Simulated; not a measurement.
**NbN: stress in a strained cell**

Aim: deform NbN (equal xx and yy strain of +3 %) and compute stress, forces and field gradients with LAPW, PAW and all-electron datasets made for the crystal.

Method: DFT PBE, scalar-relativistic.

## 1. The starting structure

Symmetry: Fm-3m, No. 225, cubic system. The conventional cell has a = 4.389 Å, b = 4.389 Å, c = 4.389 Å, α = 90.00°, β = 90.00°, γ = 90.00°. Nb (site symmetry m-3m) is surrounded by 6 N at 2.19 Å. N (site symmetry m-3m) is surrounded by 6 Nb at 2.19 Å.

Structure file:

```cif
data_structure
_symmetry_space_group_name_H-M 'P 1'
_symmetry_Int_Tables_number 1
_cell_length_a 3.1035
_cell_length_b 3.1035
_cell_length_c 3.1035
_cell_angle_alpha 60.000
_cell_angle_beta 60.000
_cell_angle_gamma 60.000
_cell_volume 21.14
loop_
_atom_site_label
_atom_site_type_symbol
_atom_site_fract_x
_atom_site_fract_y
_atom_site_fract_z
_atom_site_occupancy
Nb1 Nb 0.50000 0.50000 0.50000 1
N1 N 0.00000 0.00000 0.00000 1
```

Atoms are numbered in the order of the input: Nb1, N2.

## 2. The deformed structure

Space group Fm-3m before, I4/mmm after.

## 3. Full-potential LAPW

input.yaml

```yaml
crystal:
  lattice:
    - [0.0, 2.260335, 2.1945]
    - [2.260335, 0.0, 2.1945]
    - [2.260335, 2.260335, 0.0]
  atoms:
    - { symbol: Nb, position: [0.5, 0.5, 0.5] }
    - { symbol: "N", position: [0.0, 0.0, 0.0] }
kpoints:
  mp_grid: { grid: [13, 13, 13] }
  band_path:
    path:
      - [0.0, 0.0, 0.0]
      - [0.0, 0.5, 0.5]
      - [0.25, 0.75, 0.5]
      - [0.0, 0.5, 0.0]
      - [0.0, 0.0, 0.0]
      - [0.5, 0.5, 0.0]
      - [0.3826125, 0.6173875, 0.0]
      - [-0.3826125, 0.3826125, 0.0]
      - [0.0, 0.0, 0.0]
    npoints: 5
scf:
  occupations: { method: fermi_dirac, width: 0.08 }
hamiltonian:
  xc: pbe
  pseudopotentials: { kind: all_electron, lapw: { basis_error: 0.00025 } }
output:
  forces: true
  stress: true
  eigenvalues: true
```

Command:

```console
$ dft run input.yaml --threads 1 --pin off --max-ram 3072MiB --backend cpu --events-out ev --progress --plain --runs-dir out
```

Standard output (excerpt; [...] marks lines left out):

```text
LAPW: plane waves up to 9.786 Å⁻¹, error target 2.5e-4 eV per atom; small_component_spin mean_spin; N in spheres of 1.003 Å, 7 of its electrons in bands, Dirac shells []; Nb in spheres of 1.191 Å, 31 of its electrons in bands, Dirac shells []
[...]
Pseudopotentials: kind: all_electron
Pseudopotential: Nb, LAPW, valence charge 31, Koelling and Harmon's equation, gaussian nucleus
Pseudopotential: N, LAPW, valence charge 7, Koelling and Harmon's equation, gaussian nucleus
Functional definition: PBE
[...]
Crystal: 2 atoms, lattice volume = 22.424 Å³
Basis set: ecut = 364.88755363803546 eV, 339 PW (Γ), exchange–correlation at level 2
Bands: 23, of which v1, the nominal top of the filled ones, is band 19 counted from 1 (18 counted from 0)
Symmetry: 16 space group operations
Space group: I4/mmm (ITA 139), of the structure as read, at distance tolerance 2.8e-5 Å
k-points: 196 of 2197
[...]
SCF iter   1: F=—  HF=-105441.181547 eV  |F-HF|=—  |Δ(HF+E_count)|=         —  Δρ=1.62e-1  dr2=7.63e0  ethr=2.01e-2  ⟨swp⟩=2.0  Hψ=54294  notcnv=0
[...]
the basis was enlarged: its passes take 465.6 KiB over the memory plan, 1 of 1 planned eigensolver slots
[...]
SCF iter  10: F=-105437.747274 eV  HF=-105437.747274 eV  |F-HF|=9.84e-9  |Δ(HF+E_count)|=   7.18e-8  Δρ=4.84e-6  dr2=4.26e-9  ethr=6.81e-10  ⟨swp⟩=2.0  Hψ=14815  notcnv=0
[...]
NSCF: frozen V_eff on 41 k-points
SCF converged after 10 iterations
Free energy (F): -105437.747274 eV
[...]
E sigma→0 (E₀):  -105437.736538 eV
Entropy (-TS):   -0.021473 eV (-10.736 meV/atom)
Fermi energy:    21.130454 eV
[...]
--- Forces (eV/Å), atoms counted from 1 ---
  atom   1  Nb     0.00000000     0.00000000     0.00000000
  atom   2  N     -0.00000000     0.00000000     0.00000000
[...]
--- Stress (GPa, compression-positive) ---
      -14.493106       0.000000       0.000000
        0.000000     -14.493106       0.000000
        0.000000       0.000000      -0.700638
  P = ⅓ Tr σ = -9.8956 GPa (-98.956 kbar)
--- Band table (eV; the first three rows and the last of 196) ---
[...]
```

Run time: 40 s. Hardware: 1 thread of Intel Xeon Platinum 8488C (Sapphire Rapids), shared host; peak memory 0.81 GiB.

Read from it: pressure -9.90 GPa; no gap.

## 4. PAW on the default files

input.yaml

```yaml
crystal:
  lattice:
    - [0.0, 2.260335, 2.1945]
    - [2.260335, 0.0, 2.1945]
    - [2.260335, 2.260335, 0.0]
  atoms:
    - { symbol: Nb, position: [0.5, 0.5, 0.5] }
    - { symbol: "N", position: [0.0, 0.0, 0.0] }
kpoints:
  mp_grid: { grid: [13, 13, 13] }
scf:
  occupations: { method: fermi_dirac, width: 0.08 }
hamiltonian:
  xc: pbe
  pseudopotentials: { kind: paw }
output:
  forces: true
  stress: true
  eigenvalues: true
  efg: { contact_densities: true }
```

Command:

```console
$ dft run input.yaml --threads 1 --pin off --max-ram 3072MiB --backend cpu --events-out ev --progress --plain --runs-dir out
```

Standard output (excerpt; [...] marks lines left out):

```text
Nb: output.efg is read without spin–orbit coupling, which moves field gradients at and beside such atoms by some per cent and up to a factor of two; PAW files take it under magnetization.noncollinear and magnetization.spin_orbit
[...]
Pseudopotentials: kind: paw
Pseudopotential: Nb, paw, valence charge 13, recommended cutoff 420 eV (normal)
Pseudopotential: N, paw, valence charge 5, recommended cutoff 420 eV (normal)
Functional definition: PBE
[...]
Crystal: 2 atoms, lattice volume = 22.424 Å³
Basis set: ecut = 420 eV, 443 PW (Γ), exchange–correlation on 48×48×48 points (8 copies of the dense FFT grid, shifted against one another)
Bands: 13, of which v1, the nominal top of the filled ones, is band 9 counted from 1 (8 counted from 0)
Symmetry: 16 space group operations
Space group: I4/mmm (ITA 139), of the structure as read, at distance tolerance 2.8e-5 Å
k-points: 196 of 2197
[...]
  atom   1  Nb     0.00000000     0.00000000    -0.00000000
  atom   2  N      0.00000000     0.00000000     0.00000000
[...]
--- Stress (GPa, compression-positive) ---
      -14.450995       0.000000       0.000000
        0.000000     -14.450995       0.000000
        0.000000       0.000000      -0.652867
  P = ⅓ Tr σ = -9.8516 GPa (-98.516 kbar)
--- PAW observables at the nuclei: V_zz in 10²¹ V/m², potentials from the cell's mean, atoms counted from 1 ---
  atom   1  Nb V_zz =    -4.964683   η = 0.0000   by run symmetry: allowed
            electrostatic potential = -6143.952155 V   contact ρ = 540900.512003 e/Å³
  atom   2  N  V_zz =    -1.027185   η = 0.0000   by run symmetry: allowed
            electrostatic potential = -524.826154 V   contact ρ = 1414.645829 e/Å³
--- Band table (eV; the first three rows and the last of 196) ---
  k-point 0: bands = ["-37.0640", "-12.7805", "-12.7805", "-12.7791", "2.0960", "16.1369", "16.1369", "16.2521", "17.3873", "17.3873", "17.6900", "19.0489", "19.2864", "22.1907", "28.7670", "40.6449", "41.3002"]
[...]
```

Run time: 4.5 s. Hardware: 1 thread of Intel Xeon Platinum 8488C (Sapphire Rapids), shared host; peak memory 0.42 GiB.

Read from it: pressure -9.85 GPa; no gap; Vzz Nb1 -4.96 (η = 0.00), N2 -1.03 (η = 0.00) (10²¹ V/m²).

## 5. Datasets made for this crystal

Changes to input.yaml since step 4:

```diff
@@ -14,3 +14,3 @@
   xc: pbe
-  pseudopotentials: { kind: paw }
+  pseudopotentials: { kind: all_electron, datasets: crystal }
 output:
```

Command:

```console
$ dft run input.yaml --threads 1 --pin off --max-ram 3072MiB --backend cpu --events-out ev --progress --plain --runs-dir out
```

Standard output (excerpt; [...] marks lines left out):

```text
[...]
band count auto-derived: 15 (N_el = 18.0; filled up to band 9; 13 by the electrons, moments and atoms)
Nb: output.efg is read without spin–orbit coupling, which moves field gradients at and beside such atoms by some per cent and up to a factor of two; PAW files take it under magnetization.noncollinear and magnetization.spin_orbit
[...]
Pseudopotentials: kind: all_electron
Pseudopotential: Nb, paw, valence charge 13, recommended cutoff 360 eV (normal), Koelling and Harmon's equation, gaussian nucleus
Pseudopotential: N, paw, valence charge 5, recommended cutoff 360 eV (normal), Koelling and Harmon's equation, gaussian nucleus
Functional definition: PBE
[...]
Crystal: 2 atoms, lattice volume = 22.424 Å³
Basis set: ecut = 360 eV, 331 PW (Γ), exchange–correlation on 40×40×40 points (8 copies of the dense FFT grid, shifted against one another)
[...]
--- Forces (eV/Å), atoms counted from 1 ---
  atom   1  Nb     0.00000000     0.00000000     0.00000000
  atom   2  N      0.00000000     0.00000000     0.00000000
[...]
--- Stress (GPa, compression-positive) ---
      -14.490712       0.000000       0.000000
        0.000000     -14.490712       0.000000
        0.000000       0.000000      -0.697326
  P = ⅓ Tr σ = -9.8929 GPa (-98.929 kbar)
--- PAW observables at the nuclei: V_zz in 10²¹ V/m², potentials from the cell's mean, atoms counted from 1 ---
  atom   1  Nb V_zz =    -5.097162   η = 0.0000   by run symmetry: allowed
            electrostatic potential = -6144.049327 V   contact ρ = 540960.419240 e/Å³
  atom   2  N  V_zz =    -1.026428   η = 0.0000   by run symmetry: allowed
            electrostatic potential = -524.878037 V   contact ρ = 1414.906874 e/Å³
--- Band table (eV; the first three rows and the last of 196) ---
  k-point 0: bands = ["-35.2884", "-11.0033", "-11.0033", "-11.0017", "3.8751", "17.9126", "17.9126", "18.0272", "19.1617", "19.1617", "19.4648", "20.8218", "21.0593", "23.9773"]
[...]
```

Wall time 12 s (1 thread of Intel Xeon Platinum 8488C (Sapphire Rapids), shared host); peak memory 0.57 GiB.

In short: pressure -9.89 GPa; no gap; Vzz Nb1 -5.10 (η = 0.00), N2 -1.03 (η = 0.00) (10²¹ V/m²).

## 6. Stress and forces compared

Stress (GPa, compression positive):

| method | xx | yy | zz | yz | xz | xy |
| --- | --- | --- | --- | --- | --- | --- |
| LAPW | -14.49 | -14.49 | -0.70 | 0.00 | 0.00 | 0.00 |
| PAW | -14.45 | -14.45 | -0.65 | 0.00 | 0.00 | 0.00 |
| crystal datasets | -14.49 | -14.49 | -0.70 | 0.00 | 0.00 | 0.00 |

| method | pressure (GPa) | Vzz Nb1 (10²¹ V/m²) | Vzz N2 (10²¹ V/m²) | SCF cycles, all passes |
| --- | --- | --- | --- | --- |
| LAPW | -9.90 | – | – | 10 |
| PAW | -9.85 | -4.96 | -1.03 | 6 |
| crystal datasets | -9.89 | -5.10 | -1.03 | 9 |

## 7. Summary of results

| quantity | value |
| --- | --- |
| pressure | LAPW -9.90, PAW -9.85, crystal datasets -9.89 GPa |
| largest shear or deviatoric stress (LAPW) | 9.19 GPa |

What this shows: The largest part of the stress beyond the pressure is 9.19 GPa in size, in the zz component; the atoms are carried along and not relaxed. No run of the undeformed cell stands beside it, so the pressure holds what the given cell had before the change. PAW: stress within 0.05 GPa of LAPW. Crystal datasets: stress within 0.01 GPa of LAPW.
